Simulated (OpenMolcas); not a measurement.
# Pt⁶⁺ among point charges: CASSCF and CASPT2 levels and susceptibility, part 2 of 2

Aim: the splitting of the states of Pt⁶⁺ in the field of 5 point charges, its lowest levels with spin-orbit coupling and its magnetic susceptibility.

OpenMolcas 26.06; ANO-RCC-VTZP, DKH2, active space 4 electrons in 5 orbitals (5d), orbitals: per spin and parity. Surroundings: 5 point charges of -1.5 e arranged as a square pyramid (C4v), 2.3 Å from the ion, with the axial distance 2.116 Å. The steps go on from the part before.

## 7. CASPT2: IPEA 0.25, imaginary shift 0.1 (closed shells correlated: 4f 5s 5p)

File a.inp:

```
>>> COPY JOB001 $Project.JobIph
&CASPT2
Multistate=5 1 2 3 4 5
NoMult
Frozen=23
IPEA=0.25
Imaginary=0.1
MaxIter=60
WThr=0.0 0.3 0.05
PrWF=0.5
NoMix
>>> COPY JOB002 $Project.JobIph
&CASPT2
Multistate=45 1 2 3 4 5 6 7 8 9 10 11 12 13 14 15 16 17 18 19 20 21 22
23 24 25 26 27 28 29 30 31 32 33 34 35 36 37 38 39 40 41 42 43 44 45
NoMult
Frozen=23
IPEA=0.25
Imaginary=0.1
MaxIter=60
WThr=0.0 0.3 0.05
PrWF=0.5
NoMix
>>> COPY JOB003 $Project.JobIph
&CASPT2
Multistate=50 1 2 3 4 5 6 7 8 9 10 11 12 13 14 15 16 17 18 19 20 21 22
23 24 25 26 27 28 29 30 31 32 33 34 35 36 37 38 39 40 41 42 43 44 45 46
47 48 49 50
NoMult
Frozen=23
IPEA=0.25
Imaginary=0.1
MaxIter=60
WThr=0.0 0.3 0.05
PrWF=0.5
NoMix
```

On the command line:

```
> OMP_NUM_THREADS=1 MOLCAS_MEM=1689 MOLCAS_PROJECT=a pymolcas a.inp > a.log
```

The program printed:

```text
Orbital specifications:
      -----------------------

      Symmetry species                           1
                                                 a
      Frozen orbitals                           23
      Inactive orbitals                         11
      Active orbitals                            5
      Secondary orbitals                        45
      Deleted orbitals                           0
      Number of basis functions                 84
Type of calculation                        SS-CASPT2
      Fock operator                              state-specific
      IPEA shift                                 0.25
      Real shift                                 0.00
      Imaginary shift                            0.10
      The input orbitals will be transformed to quasi-canonical
Reference energy:      -18398.0752456602
      E2 (Non-variational):      -0.4455550143
      Shift correction:          -0.0000724062
      E2 (Variational):          -0.4456274205
      Total energy:          -18398.5208730807
      Residual norm:              0.0000009163
      Reference weight:           0.95031
      Contributions to the CASPT2 correlation energy
      Active & Virtual Only:         -0.0321170343
      One Inactive Excited:          -0.1681428882
      Two Inactive Excited:          -0.2452950919
Reference energy:      -18398.0644729346
      E2 (Non-variational):      -0.4455961419
      Shift correction:          -0.0000723805
      E2 (Variational):          -0.4456685224
      Total energy:          -18398.5101414569
      Residual norm:              0.0000009321
      Reference weight:           0.95031
      Contributions to the CASPT2 correlation energy
      Active & Virtual Only:         -0.0321144336
      One Inactive Excited:          -0.1682428731
      Two Inactive Excited:          -0.2452388352
::    CASPT2 Root  1     Total energy: -18398.52087308
::    CASPT2 Root  2     Total energy: -18398.51014146
::    CASPT2 Root  3     Total energy: -18398.50316967
::    CASPT2 Root  4     Total energy: -18398.49934525
::    CASPT2 Root  5     Total energy: -18398.49934525
Orbital specifications:
      -----------------------

      Symmetry species                           1
                                                 a
      Frozen orbitals                           23
      Inactive orbitals                         11
      Active orbitals                            5
      Secondary orbitals                        45
      Deleted orbitals                           0
      Number of basis functions                 84
Type of calculation                        SS-CASPT2
      Fock operator                              state-specific
      IPEA shift                                 0.25
      Real shift                                 0.00
      Imaginary shift                            0.10
      The input orbitals will be transformed to quasi-canonical
Reference energy:      -18397.9768076049
      E2 (Non-variational):      -0.4524698700
      Shift correction:          -0.0000801883
      E2 (Variational):          -0.4525500583
      Total energy:          -18398.4293576632
      Residual norm:              0.0000004674
      Reference weight:           0.94855
      Contributions to the CASPT2 correlation energy
      Active & Virtual Only:         -0.0373425368
      One Inactive Excited:          -0.1710638979
      Two Inactive Excited:          -0.2440634353
Reference energy:      -18397.9768076049
      E2 (Non-variational):      -0.4524698533
      Shift correction:          -0.0000801881
      E2 (Variational):          -0.4525500415
      Total energy:          -18398.4293576464
      Residual norm:              0.0000004674
      Reference weight:           0.94855
      Contributions to the CASPT2 correlation energy
      Active & Virtual Only:         -0.0373425187
      One Inactive Excited:          -0.1710638994
      Two Inactive Excited:          -0.2440634353
::    CASPT2 Root  1     Total energy: -18398.42935766
::    CASPT2 Root  2     Total energy: -18398.42935765
::    CASPT2 Root  3     Total energy: -18398.42827027
::    CASPT2 Root  4     Total energy: -18398.42875974
::    CASPT2 Root  5     Total energy: -18398.42503653
::    CASPT2 Root  6     Total energy: -18398.42122311
::    CASPT2 Root  7     Total energy: -18398.42122310
::    CASPT2 Root  8     Total energy: -18398.42006420
::    CASPT2 Root  9     Total energy: -18398.41955576
::    CASPT2 Root 10     Total energy: -18398.41779532
::    CASPT2 Root 11     Total energy: -18398.41779532
::    CASPT2 Root 12     Total energy: -18398.41413171
::    CASPT2 Root 13     Total energy: -18398.41413170
::    CASPT2 Root 14     Total energy: -18398.41709707
::    CASPT2 Root 15     Total energy: -18398.41610047
::    CASPT2 Root 16     Total energy: -18398.41309051
::    CASPT2 Root 17     Total energy: -18398.40918319
::    CASPT2 Root 18     Total energy: -18398.40918324
::    CASPT2 Root 19     Total energy: -18398.40679750
::    CASPT2 Root 20     Total energy: -18398.40361498
::    CASPT2 Root 21     Total energy: -18398.40618684
::    CASPT2 Root 22     Total energy: -18398.40618685
::    CASPT2 Root 23     Total energy: -18398.40340110
::    CASPT2 Root 24     Total energy: -18398.40206511
::    CASPT2 Root 25     Total energy: -18398.40120841
::    CASPT2 Root 26     Total energy: -18398.40120842
::    CASPT2 Root 27     Total energy: -18398.39643558
::    CASPT2 Root 28     Total energy: -18398.39762455
::    CASPT2 Root 29     Total energy: -18398.39399503
::    CASPT2 Root 30     Total energy: -18398.39399503
Orbital specifications:
      -----------------------

      Symmetry species                           1
                                                 a
      Frozen orbitals                           23
      Inactive orbitals                         11
      Active orbitals                            5
      Secondary orbitals                        45
      Deleted orbitals                           0
      Number of basis functions                 84
Type of calculation                        SS-CASPT2
      Fock operator                              state-specific
      IPEA shift                                 0.25
      Real shift                                 0.00
      Imaginary shift                            0.10
      The input orbitals will be transformed to quasi-canonical
Reference energy:      -18397.9320061276
      E2 (Non-variational):      -0.4563504742
      Shift correction:          -0.0000805939
      E2 (Variational):          -0.4564310680
      Total energy:          -18398.3884371956
      Residual norm:              0.0000003810
      Reference weight:           0.94773
      Contributions to the CASPT2 correlation energy
      Active & Virtual Only:         -0.0381956801
      One Inactive Excited:          -0.1762513754
      Two Inactive Excited:          -0.2419034186
Reference energy:      -18397.9313304880
      E2 (Non-variational):      -0.4565733672
      Shift correction:          -0.0000802537
      E2 (Variational):          -0.4566536209
      Total energy:          -18398.3879841089
      Residual norm:              0.0000003718
      Reference weight:           0.94773
      Contributions to the CASPT2 correlation energy
      Active & Virtual Only:         -0.0383146019
      One Inactive Excited:          -0.1759048088
      Two Inactive Excited:          -0.2423539565
::    CASPT2 Root  1     Total energy: -18398.38843720
::    CASPT2 Root  2     Total energy: -18398.38798411
::    CASPT2 Root  3     Total energy: -18398.38798413
::    CASPT2 Root  4     Total energy: -18398.38755366
::    CASPT2 Root  5     Total energy: -18398.37993405
::    CASPT2 Root  6     Total energy: -18398.37993406
::    CASPT2 Root  7     Total energy: -18398.37896592
::    CASPT2 Root  8     Total energy: -18398.38038475
::    CASPT2 Root  9     Total energy: -18398.37920307
::    CASPT2 Root 10     Total energy: -18398.37826722
::    CASPT2 Root 11     Total energy: -18398.37415023
::    CASPT2 Root 12     Total energy: -18398.37430089
::    CASPT2 Root 13     Total energy: -18398.37430088
::    CASPT2 Root 14     Total energy: -18398.37122769
::    CASPT2 Root 15     Total energy: -18398.36974084
::    CASPT2 Root 16     Total energy: -18398.36974082
::    CASPT2 Root 17     Total energy: -18398.36736709
::    CASPT2 Root 18     Total energy: -18398.36041868
::    CASPT2 Root 19     Total energy: -18398.36515525
::    CASPT2 Root 20     Total energy: -18398.36528628
::    CASPT2 Root 21     Total energy: -18398.35851095
::    CASPT2 Root 22     Total energy: -18398.35851096
::    CASPT2 Root 23     Total energy: -18398.35395793
::    CASPT2 Root 24     Total energy: -18398.35107080
::    CASPT2 Root 25     Total energy: -18398.34741712
::    CASPT2 Root 26     Total energy: -18398.34652409
::    CASPT2 Root 27     Total energy: -18398.34652413
::    CASPT2 Root 28     Total energy: -18398.34328510
::    CASPT2 Root 29     Total energy: -18398.33526554
::    CASPT2 Root 30     Total energy: -18398.33215929
```

Time for this run: 2.4 min (1 thread, shared host).

SS-CASPT2: lowest energy less the reference's lowest, -0.4456 hartree; reference weights 0.939 to 0.950.

States without spin-orbit coupling:

```csv
state,degeneracy,E (cm-1),free-ion L (%)
quintet,1,0,D (100)
quintet,1,2355,D (100)
quintet,1,3885,D (100)
quintet,2,4725,D (100)
triplet,2,20085,H (80)
triplet,1,20217,H (90)
triplet,1,20324,H (86)
triplet,1,21034,H (90)
triplet,2,21871,H (82)
triplet,1,22125,H (95)
triplet,1,22237,H (88)
triplet,2,22623,H (66)
triplet,1,22776,P (59)
triplet,1,22995,F (91)
triplet,2,23427,H (36)
triplet,1,23656,F (91)
triplet,2,24513,F (81)
triplet,1,25037,G (90)
triplet,2,25171,G (59)
triplet,1,25735,F (61)
triplet,1,25782,G (83)
triplet,1,26075,G (98)
triplet,2,26263,G (49)
triplet,1,27050,G (85)
```

With spin-orbit coupling:

```csv
E (cm-1),Degeneracy,2S+1,g
0,1,5,
6520,1,5,
8100,2,5,0.00 0.00 2.23
12930,1,5,
13020,1,5,
13410,2,5,0.00 0.00 2.41
14280,1,5,
16950,2,5,0.00 0.00 6.86
17250,1,5,
17790,1,5,
18350,1,5,
18410,2,5,0.00 0.00 2.91
18920,1,5,
19080,1,5,
20130,1,5,
20260,2,5,0.00 0.00 0.69
20340,1,5,
20360,1,5,
20480,2,5,0.00 0.00 6.51
27030,1,3,
28590,2,3,0.00 0.00 5.57
28870,1,3,
29150,1,3,
29300,2,3,0.00 0.00 1.51
```

Powder χT (cm³ K/mol): 0.00 at 2 K, 0.00 at 5 K, 0.00 at 10 K, 0.00 at 20 K, 0.01 at 50 K, 0.01 at 100 K, 0.02 at 150 K, 0.02 at 200 K, 0.03 at 250 K, 0.03 at 300 K.

## 8. The methods side by side

A. CASSCF
B. SS-CASPT2, IPEA 0.25, imaginary shift 0.1 (closed shells correlated: 4f 5s 5p)

```csv
method,ground state,first state of that spin (cm-1),first gap with spin-orbit (cm-1),χT at 300 K
A,quintet,quintet 2364,5809.8,0.04
B,quintet,quintet 2355,6517.0,0.03
```

## 9. What came out

What follows sums up all 2 parts.

```
                                            quantity                                                                           value
                                              method  SS-CASPT2, IPEA 0.25, imaginary shift 0.1 (closed shells correlated: 4f 5s 5p)
                              spin-free ground state                                             quintet, 1-fold in its orbital part
first state of the same spin within the active space                                                            quintet at 2360 cm⁻¹
                                        lowest level                                                                          1-fold
                                          next level                                                                     6517.0 cm⁻¹
                                         χT at 300 K                                                                  0.03 cm³ K/mol
                           effective moment at 300 K                                                                         0.50 μB
```

Cost by method:

```csv
method,time of its own steps,time with the reference
A. CASSCF,72 s,72 s
"B. SS-CASPT2, IPEA 0.25, imaginary shift 0.1, +4f 5s 5p",2.4 min,3.6 min
```

Times are of one thread on a shared host.

What this shows: The spin-free ground state (quintet) comes to 100 % from free-ion D terms and keeps the highest spin of the shell. χT at 300 K is 0.03, against 3.01 cm³ K/mol for the spin alone, so spin-orbit coupling lowers it. An active space of the d shell alone favours high spin; real ions in strong fields can be low spin. The field of point charges can differ much from that of real complexes. With metal d orbitals alone active, the gaps between spin states are rough; where two lie within a few thousand cm-1, their order is open. This is an electrostatic model: the charges have no orbitals.

Time and hardware: of two timed runs behind this, the shorter took 72 s of wall time and the longer 2.4 min, on one thread (processor not recorded).
